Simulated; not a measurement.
# Mg2ZnO3: further runs on a relaxed guess, part 2 of 3

Aim: for this structure of Mg2ZnO3, see whether it has a gap, which orbitals make up the states near it and how charge is shared, tighten the relaxation and test it by its phonons.

DFT PBE, scalar-relativistic, plane waves, PAW. Earlier steps stand in the parts before.

## Step 5: Relaxing to 0.001 eV/Å, on the response runs' mesh and smearing

input.yaml

```yaml
crystal:
  lattice:
    - [-1.5148970703, 1.5148970703, 6.4127793111]
    - [1.5148970703, -1.5148970703, 6.4127793111]
    - [1.5148970703, 1.5148970703, -6.4127793111]
  atoms:
    - { symbol: Mg, position: [0.6656084567, 0.6656084567, 0.0] }
    - { symbol: Mg, position: [0.3343915433, 0.3343915433, 0.0] }
    - { symbol: Zn, position: [0.0, 0.0, 0.0] }
    - { symbol: O, position: [0.1683438608, 0.1683438608, 0.0] }
    - { symbol: O, position: [0.8316561392, 0.8316561392, 0.0] }
    - { symbol: O, position: [0.5, 0.5, 0.0] }
basis:
  ecutwfc: 420
kpoints:
  mp_grid: { grid: [12, 12, 12] }
hamiltonian:
  xc: pbe
scf:
  occupations: { method: fixed }
output:
  forces: true
  stress: true
  eigenvalues: true
relax:
  adjacent_minimum: "off"
  f_tol: 0.001
  max_steps: 60
  cell: { stress_tol: 0.01 }
```

Command:

```bash
> dft run input.yaml --threads 1 --pin off --max-ram 2560MiB --backend cpu --events-out ev --progress --plain --runs-dir out
```

Output:

```text
Warning: RAYON_NUM_THREADS=1 ignored (pool sized by the plan → 1); use --threads N
basis.fft_grid_basis auto: the FFT boxes are laid along the combinations [[1, 0, 1], [0, 1, 1], [0, 0, 1]] of the cell's own vectors, 3.030, 3.030 and 6.761 Å long. The dense box has 24×24×48 points. Along the cell's own vectors, as sized, it would have 48×48×48, 4.00 times as many. Of the 16 symmetry operations that the crystal satisfies within crystal.symmetry.tolerance (time reversal apart; of a slab, those that keep its plane) the dense box along the cell's own vectors carries 16, and the one as laid loses 12 of those. basis.fft_grid_basis: typed keeps the cell's own vectors: state it where this run's energies or levels are differenced outside the engine with another run's, or held beside a run that keeps those vectors.
[... 10 set-up lines as earlier in the session ...]
Crystal: 6 atoms, lattice volume = 58.867 Å³
Basis set: ecut = 420 eV, 1161 PW (Γ), FFT grids on a1+a3, a2+a3, a3, exchange–correlation on 48×48×96 points (8 copies of the dense FFT grid, shifted against one another)
Bands: 31, of which v1, the nominal top of the filled ones, is band 25 counted from 1 (24 counted from 0)
[... 2 set-up lines as earlier in the session ...]
k-points: 163 of 1728
[... 10 set-up lines as earlier in the session ...]
SCF iter   1: F=—  HF=-8874.844687 eV  |F-HF|=—  |Δ(HF+E_count)|=         —  Δρ=1.70e-3  dr2=3.33e-3  ethr=1.77e-3  ⟨swp⟩=4.9  Hψ=19278  notcnv=0  defer=618
preconditioner: auto → Resta (q_TF=auto, 2.655 Å⁻¹)  ε∞=4.7  [insulator: Δε(μ)=2.205 eV  Ē_g=14.621 eV  n_scr=20 (ndim 8)  ℏωp=28.2 eV  f_vac=0.000  ε∞_Penn≈4.7]
SCF iter   2: F=—  HF=-8874.843912 eV  |F-HF|=—  |Δ(HF+E_count)|=   7.74e-4  Δρ=8.38e-4  dr2=5.22e-4  ethr=6.66e-6  ⟨swp⟩=2.7  Hψ=9043  notcnv=0  defer=652
SCF iter   3: F=—  HF=-8874.843901 eV  |F-HF|=—  |Δ(HF+E_count)|=   1.17e-5  Δρ=3.49e-4  dr2=2.12e-4  ethr=1.04e-6  ⟨swp⟩=2.0  Hψ=6014  notcnv=0  defer=642
SCF iter   4: F=—  HF=-8874.843874 eV  |F-HF|=—  |Δ(HF+E_count)|=   2.67e-5  Δρ=1.13e-4  dr2=5.58e-6  ethr=4.25e-7  ⟨swp⟩=2.0  Hψ=7355  notcnv=0  defer=647
SCF iter   5: F=—  HF=-8874.844103 eV  |F-HF|=—  |Δ(HF+E_count)|=   2.29e-4  Δρ=6.40e-5  dr2=1.70e-6  ethr=1.12e-8  ⟨swp⟩=2.0  Hψ=8837  notcnv=0  defer=286
SCF iter   6: F=—  HF=-8874.844103 eV  |F-HF|=—  |Δ(HF+E_count)|=   2.91e-7  Δρ=2.29e-5  dr2=2.24e-7  ethr=3.40e-9  ⟨swp⟩=2.1  Hψ=7203  notcnv=0  defer=286
SCF iter   7: F=-8874.844103 eV  HF=-8874.844103 eV  |F-HF|=3.26e-9  |Δ(HF+E_count)|=   5.11e-8  Δρ=6.33e-6  dr2=1.67e-8  ethr=2.00e-10  ⟨swp⟩=8.8  Hψ=23974  notcnv=0
SCF 1 converged in 7 iterations: F = -8874.844103 eV  dr2 = 1.67e-8
relax step   1: F+E_penalty+E_count = -8874.84410294 eV  Δ(F+E_penalty+E_count) = +0.000e0 eV  max|allowed force component| = 4.068e-3 eV/Å  Δτ_max = 0.0000 Å  P = -0.000 GPa  Ω = 58.867 Å³  (7 SCF iters, dr2 threshold 1.00e-7 eV, accepted)
Initial density: handed on by an earlier stage of this run
Initial wavefunctions: those handed on with the density
iter 1 solved again at ethr=2.31e-10 eV; its pass at ethr=3.10e-3 eV (dr2=1.16e-7 eV) is discarded
SCF iter   1: F=—  HF=-8874.843875 eV  |F-HF|=—  |Δ(HF+E_count)|=         —  Δρ=1.68e-5  dr2=1.16e-7  ethr=2.31e-10  ⟨swp⟩=2.0  Hψ=20583  notcnv=0  defer=55
preconditioner: auto → Resta (q_TF=auto, 2.655 Å⁻¹)  ε∞=4.7  [insulator: Δε(μ)=2.255 eV  Ē_g=14.627 eV  n_scr=20 (ndim 8)  ℏωp=28.2 eV  f_vac=0.000  ε∞_Penn≈4.7]
SCF iter   2: F=—  HF=-8874.844105 eV  |F-HF|=—  |Δ(HF+E_count)|=   2.29e-4  Δρ=1.03e-5  dr2=2.86e-8  ethr=2.31e-10  ⟨swp⟩=2.9  Hψ=9409  notcnv=0  defer=55
SCF iter   3: F=—  HF=-8874.844105 eV  |F-HF|=—  |Δ(HF+E_count)|=   4.28e-9  Δρ=5.41e-6  dr2=1.14e-8  ethr=5.72e-11  ⟨swp⟩=2.3  Hψ=7384  notcnv=0  defer=55
SCF iter   4: F=-8874.844105 eV  HF=-8874.844105 eV  |F-HF|=1.18e-9  |Δ(HF+E_count)|=   3.22e-9  Δρ=2.15e-6  dr2=1.26e-9  ethr=6.93e-12  ⟨swp⟩=4.8  Hψ=23459  notcnv=0
SCF 2 converged in 4 iterations: F = -8874.844105 eV  dr2 = 1.26e-9
relax step   2: F+E_penalty+E_count = -8874.84410477 eV  Δ(F+E_penalty+E_count) = -1.835e-6 eV  max|allowed force component| = 1.501e-3 eV/Å  Δτ_max = 0.0002 Å  P = +0.000 GPa  Ω = 58.867 Å³  energy of the carried Pulay correction = +2.008e-7 eV  (4 SCF iters, dr2 threshold 3.46e-9 eV, accepted)
Crystal: 6 atoms, lattice volume = 58.868 Å³
iter 1 solved again at ethr=1.64e-9 eV; its pass at ethr=3.10e-3 eV (dr2=8.22e-7 eV) is discarded
SCF iter   1: F=—  HF=-8874.843876 eV  |F-HF|=—  |Δ(HF+E_count)|=         —  Δρ=3.18e-5  dr2=8.24e-7  ethr=1.64e-9  ⟨swp⟩=2.0  Hψ=20582  notcnv=0  defer=145
preconditioner: auto → Resta (q_TF=auto, 2.655 Å⁻¹)  ε∞=4.7  [insulator: Δε(μ)=2.256 eV  Ē_g=14.627 eV  n_scr=20 (ndim 8)  ℏωp=28.2 eV  f_vac=0.000  ε∞_Penn≈4.7]
SCF iter   2: F=—  HF=-8874.844105 eV  |F-HF|=—  |Δ(HF+E_count)|=   2.29e-4  Δρ=1.67e-5  dr2=1.70e-7  ethr=1.64e-9  ⟨swp⟩=2.0  Hψ=8844  notcnv=0  defer=145
SCF iter   3: F=—  HF=-8874.844105 eV  |F-HF|=—  |Δ(HF+E_count)|=   3.45e-8  Δρ=7.07e-6  dr2=6.14e-8  ethr=3.41e-10  ⟨swp⟩=2.5  Hψ=7198  notcnv=0  defer=145
SCF iter   4: F=-8874.844105 eV  HF=-8874.844105 eV  |F-HF|=8.09e-10  |Δ(HF+E_count)|=   1.67e-8  Δρ=2.24e-6  dr2=1.48e-9  ethr=4.60e-12  ⟨swp⟩=5.7  Hψ=26963  notcnv=0
SCF 3 converged in 4 iterations: F = -8874.844105 eV  dr2 = 1.48e-9
relax step   3: F+E_penalty+E_count = -8874.84410468 eV  Δ(F+E_penalty+E_count) = +9.776e-8 eV  max|allowed force component| = 9.682e-4 eV/Å  Δτ_max = 0.0002 Å  P = +0.000 GPa  Ω = 58.868 Å³  energy of the carried Pulay correction = -1.828e-6 eV  (4 SCF iters, dr2 threshold 2.30e-9 eV, accepted)
iter 1 solved again at ethr=2.42e-9 eV; its pass at ethr=3.10e-3 eV (dr2=1.21e-6 eV) is discarded
SCF iter   1: F=—  HF=-8874.843876 eV  |F-HF|=—  |Δ(HF+E_count)|=         —  Δρ=5.04e-5  dr2=1.22e-6  ethr=2.42e-9  ⟨swp⟩=2.3  Hψ=18324  notcnv=0  defer=141
preconditioner: auto → Resta (q_TF=auto, 2.655 Å⁻¹)  ε∞=4.7  [insulator: Δε(μ)=2.257 eV  Ē_g=14.627 eV  n_scr=20 (ndim 8)  ℏωp=28.2 eV  f_vac=0.000  ε∞_Penn≈4.7]
SCF iter   2: F=—  HF=-8874.844103 eV  |F-HF|=—  |Δ(HF+E_count)|=   2.27e-4  Δρ=2.46e-5  dr2=3.12e-7  ethr=2.42e-9  ⟨swp⟩=2.0  Hψ=8833  notcnv=0  defer=141
SCF iter   3: F=—  HF=-8874.844103 eV  |F-HF|=—  |Δ(HF+E_count)|=   6.28e-8  Δρ=1.14e-5  dr2=7.73e-8  ethr=6.25e-10  ⟨swp⟩=2.0  Hψ=8336  notcnv=0  defer=141
SCF iter   4: F=—  HF=-8874.844103 eV  |F-HF|=—  |Δ(HF+E_count)|=   1.75e-8  Δρ=2.29e-6  dr2=1.38e-9  ethr=1.55e-10  ⟨swp⟩=2.1  Hψ=8328  notcnv=0  defer=141
SCF iter   5: F=—  HF=-8874.844103 eV  |F-HF|=—  |Δ(HF+E_count)|=  3.55e-10  Δρ=1.07e-6  dr2=4.14e-10  ethr=1.00e-12  ⟨swp⟩=6.5  Hψ=22586  notcnv=0
SCF iter   6: F=-8874.844103 eV  HF=-8874.844103 eV  |F-HF|=4.37e-11  |Δ(HF+E_count)|=  7.64e-11  Δρ=4.44e-7  dr2=7.12e-11  ethr=1.00e-12  ⟨swp⟩=4.0  Hψ=16585  notcnv=0
SCF 4 converged in 6 iterations: F = -8874.844103 eV  dr2 = 7.12e-11
relax step   4: F+E_penalty+E_count = -8874.84410332 eV  Δ(F+E_penalty+E_count) = +1.358e-6 eV  max|allowed force component| = 3.545e-3 eV/Å  Δτ_max = 0.0003 Å  P = -0.000 GPa  Ω = 58.868 Å³  energy of the carried Pulay correction = -2.519e-6 eV  (6 SCF iters, dr2 threshold 3.40e-10 eV, rejected (line search))
iter 1 solved again at ethr=1.82e-9 eV; its pass at ethr=3.10e-3 eV (dr2=9.10e-7 eV) is discarded
SCF iter   1: F=—  HF=-8874.843877 eV  |F-HF|=—  |Δ(HF+E_count)|=         —  Δρ=4.01e-5  dr2=9.15e-7  ethr=1.82e-9  ⟨swp⟩=1.8  Hψ=16848  notcnv=0  defer=85
SCF iter   2: F=—  HF=-8874.844105 eV  |F-HF|=—  |Δ(HF+E_count)|=   2.28e-4  Δρ=2.15e-5  dr2=2.22e-7  ethr=1.82e-9  ⟨swp⟩=2.0  Hψ=8821  notcnv=0  defer=85
SCF iter   3: F=—  HF=-8874.844105 eV  |F-HF|=—  |Δ(HF+E_count)|=   4.50e-8  Δρ=8.17e-6  dr2=3.54e-8  ethr=4.44e-10  ⟨swp⟩=2.0  Hψ=8473  notcnv=0  defer=85
SCF iter   4: F=—  HF=-8874.844105 eV  |F-HF|=—  |Δ(HF+E_count)|=   7.28e-9  Δρ=2.23e-6  dr2=1.47e-9  ethr=7.08e-11  ⟨swp⟩=2.1  Hψ=7413  notcnv=0  defer=85
SCF iter   5: F=—  HF=-8874.844105 eV  |F-HF|=—  |Δ(HF+E_count)|=  5.02e-10  Δρ=1.02e-6  dr2=3.19e-10  ethr=2.94e-12  ⟨swp⟩=2.5  Hψ=7947  notcnv=0  defer=85
SCF iter   6: F=—  HF=-8874.844105 eV  |F-HF|=—  |Δ(HF+E_count)|=  2.86e-10  Δρ=5.22e-7  dr2=7.84e-11  ethr=1.00e-12  ⟨swp⟩=2.0  Hψ=7445  notcnv=0  defer=85
SCF iter   7: F=—  HF=-8874.844105 eV  |F-HF|=—  |Δ(HF+E_count)|=  4.91e-11  Δρ=9.54e-8  dr2=5.04e-12  ethr=1.00e-12  ⟨swp⟩=2.0  Hψ=6052  notcnv=0  defer=85
SCF iter   8: F=-8874.844105 eV  HF=-8874.844105 eV  |F-HF|=1.82e-12  |Δ(HF+E_count)|=  1.82e-12  Δρ=4.02e-8  dr2=7.02e-13  ethr=1.00e-12  ⟨swp⟩=7.2  Hψ=24950  notcnv=0
SCF 5 converged in 8 iterations: F = -8874.844105 eV  dr2 = 7.02e-13
relax step   5: F+E_penalty+E_count = -8874.84410505 eV  Δ(F+E_penalty+E_count) = -3.731e-7 eV  max|allowed force component| = 2.649e-4 eV/Å  Δτ_max = 0.0000 Å  P = +0.000 GPa  Ω = 58.867 Å³  energy of the carried Pulay correction = -1.728e-6 eV  (8 SCF iters, accepted)
Initial wavefunctions: pseudopotential atomic-orbital guess (no wavefunctions were taken with the density)
iter 1 solved again at ethr=8.47e-9 eV; its pass at ethr=3.10e-3 eV (dr2=4.23e-6 eV) is discarded
SCF iter   1: F=—  HF=-8874.843857 eV  |F-HF|=—  |Δ(HF+E_count)|=         —  Δρ=9.12e-6  dr2=1.38e-8  ethr=8.47e-9  ⟨swp⟩=3.2  Hψ=33727  notcnv=0  defer=641
preconditioner: auto → Resta (q_TF=auto, 2.655 Å⁻¹)  ε∞=4.7  [insulator: Δε(μ)=2.256 eV  Ē_g=14.628 eV  n_scr=20 (ndim 8)  ℏωp=28.2 eV  f_vac=0.000  ε∞_Penn≈4.7]
SCF iter   2: F=—  HF=-8874.844086 eV  |F-HF|=—  |Δ(HF+E_count)|=   2.29e-4  Δρ=4.15e-6  dr2=3.31e-9  ethr=2.76e-11  ⟨swp⟩=3.0  Hψ=12867  notcnv=0  defer=642
SCF iter   3: F=—  HF=-8874.844086 eV  |F-HF|=—  |Δ(HF+E_count)|=   2.29e-9  Δρ=2.67e-6  dr2=1.16e-9  ethr=6.63e-12  ⟨swp⟩=2.2  Hψ=7075  notcnv=0  defer=642
SCF iter   4: F=—  HF=-8874.844086 eV  |F-HF|=—  |Δ(HF+E_count)|=   1.43e-9  Δρ=1.82e-6  dr2=5.65e-10  ethr=2.32e-12  ⟨swp⟩=1.0  Hψ=4772  notcnv=0  defer=642
SCF iter   5: F=—  HF=-8874.844086 eV  |F-HF|=—  |Δ(HF+E_count)|=   1.12e-9  Δρ=6.32e-7  dr2=8.15e-11  ethr=1.13e-12  ⟨swp⟩=2.0  Hψ=8090  notcnv=0  defer=642
SCF iter   6: F=—  HF=-8874.844086 eV  |F-HF|=—  |Δ(HF+E_count)|=  8.19e-11  Δρ=4.09e-7  dr2=3.31e-11  ethr=1.00e-12  ⟨swp⟩=1.0  Hψ=4772  notcnv=0  defer=642
SCF iter   7: F=—  HF=-8874.844086 eV  |F-HF|=—  |Δ(HF+E_count)|=  3.82e-11  Δρ=2.44e-7  dr2=1.17e-11  ethr=1.00e-12  ⟨swp⟩=1.0  Hψ=4772  notcnv=0  defer=642
SCF iter   8: F=-8874.844086 eV  HF=-8874.844086 eV  |F-HF|=3.64e-12  |Δ(HF+E_count)|=  2.18e-11  Δρ=8.97e-8  dr2=1.55e-12  ethr=1.00e-12  ⟨swp⟩=8.8  Hψ=27124  notcnv=0
SCF 6 converged in 8 iterations: F = -8874.844086 eV  dr2 = 1.55e-12
relax step   6: F+E_penalty+E_count = -8874.84408555 eV  Δ(F+E_penalty+E_count) = +1.950e-5 eV  max|allowed force component| = 2.682e-4 eV/Å  Δτ_max = 0.0000 Å  P = +0.000 GPa  Ω = 58.867 Å³  stress off target by 1.31e-2 GPa  SCF on the basis re-selected at this cell (its energy is not comparable with the rows above)  (8 SCF iters)
basis re-selected at this cell: Δ(F+E_penalty+E_count) = +1.950e-5 eV, ΔP = +0.000 GPa vs the last step (what re-selecting the basis moved, of the pressure what is left beyond the Pulay correction that the steps carried, after the strain that the cell walked since its last selection, with what the two solves' SCF thresholds leave and, on support functions, any second-order correction that the steps lacked; it is no measure of the basis error at this ecutwfc). This SCF's stress stands 1.31e-2 GPa from its target on what of the cell is left free (relax.cell.stress_tol is 1.00e-2 GPa) and its largest allowed force component is 2.68e-4 eV/Å (relax.f_tol is 1.00e-3 eV/Å): not within both, so this SCF does not close the relaxation
iter 1 solved again at ethr=2.98e-10 eV; its pass at ethr=3.10e-3 eV (dr2=1.49e-7 eV) is discarded
SCF iter   1: F=—  HF=-8874.843857 eV  |F-HF|=—  |Δ(HF+E_count)|=         —  Δρ=1.75e-5  dr2=1.69e-7  ethr=2.98e-10  ⟨swp⟩=2.0  Hψ=20583  notcnv=0
SCF iter   2: F=—  HF=-8874.844085 eV  |F-HF|=—  |Δ(HF+E_count)|=   2.28e-4  Δρ=9.38e-6  dr2=3.52e-8  ethr=2.98e-10  ⟨swp⟩=2.7  Hψ=9022  notcnv=0
SCF iter   3: F=—  HF=-8874.844085 eV  |F-HF|=—  |Δ(HF+E_count)|=   4.14e-9  Δρ=4.42e-6  dr2=1.34e-8  ethr=7.04e-11  ⟨swp⟩=2.4  Hψ=7459  notcnv=0
SCF iter   4: F=—  HF=-8874.844085 eV  |F-HF|=—  |Δ(HF+E_count)|=   2.25e-9  Δρ=1.71e-6  dr2=8.13e-10  ethr=2.69e-11  ⟨swp⟩=2.2  Hψ=8374  notcnv=0
SCF iter   5: F=-8874.844085 eV  HF=-8874.844085 eV  |F-HF|=8.19e-11  |Δ(HF+E_count)|=  6.73e-11  Δρ=8.87e-7  dr2=1.71e-10  ethr=1.00e-12  ⟨swp⟩=6.0  Hψ=22329  notcnv=0
SCF 7 converged in 5 iterations: F = -8874.844085 eV  dr2 = 1.71e-10
relax step   7: F+E_penalty+E_count = -8874.84408506 eV  Δ(F+E_penalty+E_count) = +4.894e-7 eV  max|allowed force component| = 6.224e-6 eV/Å  Δτ_max = 0.0000 Å  P = +0.000 GPa  Ω = 58.868 Å³  energy of the carried Pulay correction = -8.357e-7 eV  (5 SCF iters, dr2 threshold 4.28e-10 eV, accepted)
iter 1 solved again at ethr=8.51e-9 eV; its pass at ethr=3.10e-3 eV (dr2=4.25e-6 eV) is discarded
SCF iter   1: F=—  HF=-8874.843854 eV  |F-HF|=—  |Δ(HF+E_count)|=         —  Δρ=9.51e-6  dr2=1.54e-8  ethr=8.51e-9  ⟨swp⟩=3.1  Hψ=33738  notcnv=0  defer=642
preconditioner: auto → Resta (q_TF=auto, 2.655 Å⁻¹)  ε∞=4.7  [insulator: Δε(μ)=2.257 eV  Ē_g=14.628 eV  n_scr=20 (ndim 8)  ℏωp=28.2 eV  f_vac=0.000  ε∞_Penn≈4.7]
SCF iter   2: F=—  HF=-8874.844083 eV  |F-HF|=—  |Δ(HF+E_count)|=   2.28e-4  Δρ=3.85e-6  dr2=3.06e-9  ethr=3.07e-11  ⟨swp⟩=3.0  Hψ=12865  notcnv=0  defer=643
SCF iter   3: F=—  HF=-8874.844083 eV  |F-HF|=—  |Δ(HF+E_count)|=   1.69e-9  Δρ=2.34e-6  dr2=9.35e-10  ethr=6.12e-12  ⟨swp⟩=2.2  Hψ=6561  notcnv=0  defer=643
SCF iter   4: F=—  HF=-8874.844083 eV  |F-HF|=—  |Δ(HF+E_count)|=  9.48e-10  Δρ=1.68e-6  dr2=4.94e-10  ethr=1.87e-12  ⟨swp⟩=1.0  Hψ=4772  notcnv=0  defer=643
SCF iter   5: F=—  HF=-8874.844083 eV  |F-HF|=—  |Δ(HF+E_count)|=  8.24e-10  Δρ=7.67e-7  dr2=1.14e-10  ethr=1.00e-12  ⟨swp⟩=2.7  Hψ=8754  notcnv=0  defer=643
SCF iter   6: F=—  HF=-8874.844083 eV  |F-HF|=—  |Δ(HF+E_count)|=  2.00e-10  Δρ=1.96e-7  dr2=9.00e-12  ethr=1.00e-12  ⟨swp⟩=1.0  Hψ=4772  notcnv=0  defer=643
SCF iter   7: F=—  HF=-8874.844083 eV  |F-HF|=—  |Δ(HF+E_count)|=  5.46e-12  Δρ=1.31e-7  dr2=3.52e-12  ethr=1.00e-12  ⟨swp⟩=9.8  Hψ=26599  notcnv=0
SCF iter   8: F=-8874.844083 eV  HF=-8874.844083 eV  |F-HF|=1.82e-12  |Δ(HF+E_count)|=  3.64e-12  Δρ=6.10e-8  dr2=7.26e-13  ethr=1.00e-12  ⟨swp⟩=4.0  Hψ=17930  notcnv=0
SCF 8 converged in 8 iterations: F = -8874.844083 eV  dr2 = 7.26e-13
relax step   8: F+E_penalty+E_count = -8874.84408254 eV  Δ(F+E_penalty+E_count) = +2.518e-6 eV  max|allowed force component| = 9.862e-6 eV/Å  Δτ_max = 0.0000 Å  P = +0.000 GPa  Ω = 58.868 Å³  stress off target by 8.86e-4 GPa  SCF on the basis re-selected at this cell (its energy is not comparable with the rows above)  (8 SCF iters)
basis re-selected at this cell: Δ(F+E_penalty+E_count) = +2.518e-6 eV, ΔP = -0.000 GPa vs the last step (what re-selecting the basis moved, of the pressure what is left beyond the Pulay correction that the steps carried, after the strain that the cell walked since its last selection, with what the two solves' SCF thresholds leave and, on support functions, any second-order correction that the steps lacked; it is no measure of the basis error at this ecutwfc). This SCF's stress stands 8.86e-4 GPa from its target on what of the cell is left free (relax.cell.stress_tol is 1.00e-2 GPa) and its largest allowed force component is 9.86e-6 eV/Å (relax.f_tol is 1.00e-3 eV/Å): within both
SCF converged after 8 iterations
Free energy (F): -8874.844083 eV
Harris-Foulkes:  -8874.844083 eV  (|F-HF|=1.82e-12)
Internal energy: -8874.844083 eV  (E = F + TS)
E sigma→0 (E₀):  -8874.844083 eV
Fermi energy:    8.839381 eV
--- Per-component energies (eV) ---
  E_band       = -527.359416
  E_kinetic    = 815.605890
  E_local      = -5003.134772  (includes V_loc(G=0)·N_el)
  E_nonlocal   = 954.907884
  E_hartree    = 1844.231806
  E_xc         = -419.839083
  E_vxc        = -413.916098  (∫ρ·V_xc dr)
  E_paw        = -2892.646357  (= ΣΔE_a)
  E_vpaw       = -569.292770  (= ΣTr[D̂ρ^β])
  E_aug_tail   = 0.006853  (compensation charges beyond the density's cutoff)
  E_ewald      = -4173.976306
  E_smearing   = -0.000000  (= −TS)
  E_closure    = 0.000000  (closes the sum)
  Σ components = -8874.844083   (vs F -8874.844083, Δ=0.00e0)
--- Forces (eV/Å), atoms counted from 1 ---
  atom   1  Mg    -0.00000000    -0.00000000     0.00000512
  atom   2  Mg     0.00000000    -0.00000000    -0.00000512
  atom   3  Zn     0.00000000     0.00000000     0.00000000
  atom   4  O     -0.00000000    -0.00000000     0.00000986
  atom   5  O      0.00000000    -0.00000000    -0.00000986
  atom   6  O     -0.00000000    -0.00000000     0.00000000
  max |Σ_I F_I| component: 1.53e-18 eV/Å
--- Stress (GPa, compression-positive) ---
        0.000723       0.000000       0.000000
        0.000000       0.000723      -0.000000
        0.000000      -0.000000      -0.000886
  P = ⅓ Tr σ = 0.0002 GPa (0.002 kbar)
--- Band table (eV; the first three rows and the last of 163) ---
  k-point 0: bands = ["-64.3890", "-64.3848", "-31.1652", "-31.1353", "-31.1350", "-31.1350", "-31.1240", "-31.1240", "-9.2085", "-8.2016", "-7.9067", "3.3133", "3.7769", "4.1842", "4.1842", "4.3036", "4.4637", "5.7450", "6.6565", "6.6565", "7.1734", "7.1734", "7.9083", "7.9676", "7.9676", "11.0961", "15.5525", "16.7790", "18.0891", "19.5592", "20.3141"]
  k-point 1: bands = ["-64.3885", "-64.3847", "-31.1645", "-31.1411", "-31.1372", "-31.1312", "-31.1267", "-31.1258", "-9.1135", "-8.1543", "-7.8685", "3.3469", "3.7561", "3.8753", "4.0473", "4.1598", "4.7995", "5.3615", "6.5514", "6.9732", "7.1200", "7.2082", "7.4680", "7.8350", "7.8714", "11.7906", "15.8921", "16.9621", "18.3755", "19.5118", "20.3214"]
  k-point 2: bands = ["-64.3873", "-64.3842", "-31.1628", "-31.1474", "-31.1431", "-31.1333", "-31.1306", "-31.1300", "-8.8544", "-8.0347", "-7.7731", "3.4034", "3.4819", "3.5803", "3.7181", "4.0875", "5.1523", "5.1856", "6.2430", "6.4891", "6.5356", "7.0603", "7.6203", "7.6264", "7.8424", "13.2146", "16.7475", "17.3207", "19.0338", "19.4040", "19.8339"]
  k-point 162: bands = ["-64.3890", "-64.3848", "-31.1642", "-31.1363", "-31.1351", "-31.1351", "-31.1240", "-31.1240", "-8.9965", "-8.6420", "-7.6881", "3.7768", "3.8688", "3.9440", "4.1933", "4.1933", "4.3037", "6.3803", "6.5148", "6.5148", "6.6916", "7.4246", "7.4246", "7.8508", "7.8508", "12.5517", "14.1854", "16.6120", "17.8261", "20.1987", "20.6397"]
--- Relaxed structure (6 steps of the walk, 5 accepted, 2 SCFs on fresh bases) ---
  F+E_penalty+E_count = -8874.84408254 eV   max|allowed force component| = 9.862e-6 eV/Å   (the final SCF, on the basis selected at the relaxed cell)
  cell:  # Å, volume = 58.8676 Å³
    - [-1.5151314294611125, 1.5151314294611125, 6.410854463510832]
    - [1.5151314294611125, -1.5151314294611125, 6.410854463510832]
    - [1.5151314294611125, 1.5151314294611125, -6.410854463510832]
  atoms:
    - { symbol: Mg, position: [0.6655964217574655, 0.6655964217574655, 2.215100151376524e-36] }
    - { symbol: Mg, position: [0.33440357824253464, 0.33440357824253464, 2.1216347034877906e-36] }
    - { symbol: Zn, position: [1.3648799317238734e-21, 1.3648799317238743e-21, 1.8614875056382116e-37] }
    - { symbol: O, position: [0.1683194420856099, 0.1683194420856099, -1.1139653641233195e-36] }
    - { symbol: O, position: [0.8316805579143904, 0.8316805579143904, 3.015852975142754e-38] }
    - { symbol: O, position: [0.5000000000000001, 0.5000000000000001, 1.1652010604119288e-36] }
```

It took 56 s on 1 thread of Intel Xeon 6975P-C (Granite Rapids), shared host; peak memory 0.56 GiB.

Step by step:

```
step  E - E(step 1) (eV/cell)  largest force component (eV/Å)  pressure (GPa)  volume (Å³)
   1                   0.0000                          0.0041            0.00        58.87
   2                   0.0000                          0.0015            0.00        58.87
   3                   0.0000                          0.0010            0.00        58.87
   4                   0.0000                          0.0035            0.00        58.87
   5                   0.0000                          0.0003            0.00        58.87
   6                   0.0000                          0.0003            0.00        58.87
   7                   0.0000                          0.0000            0.00        58.87
   8                   0.0000                          0.0000            0.00        58.87
```

Step 1 is the start. Steps 6, 8 each repeat the geometry before them on a plane-wave basis chosen anew, so the energy can jump there without any move. Step 4 was tried and not accepted.

Lengths and angles in the start's conventional setting:

|  | before | after | change |
| --- | --- | --- | --- |
| a (Å) | 3.030 | 3.030 | 0.0 % |
| b (Å) | 3.030 | 3.030 | 0.0 % |
| c (Å) | 12.826 | 12.822 | 0.0 % |
| volume (Å³/atom) | 9.81 | 9.81 | 0.0 % |
| shortest distance (Å) | 2.124 | 2.123 | 0.0 % |
| space group (0.01 Å) | I4/mmm | I4/mmm | same |

The run keeps the 16 symmetry operations of the start, so it could not have lowered the symmetry.

[end of part 2 of 3]
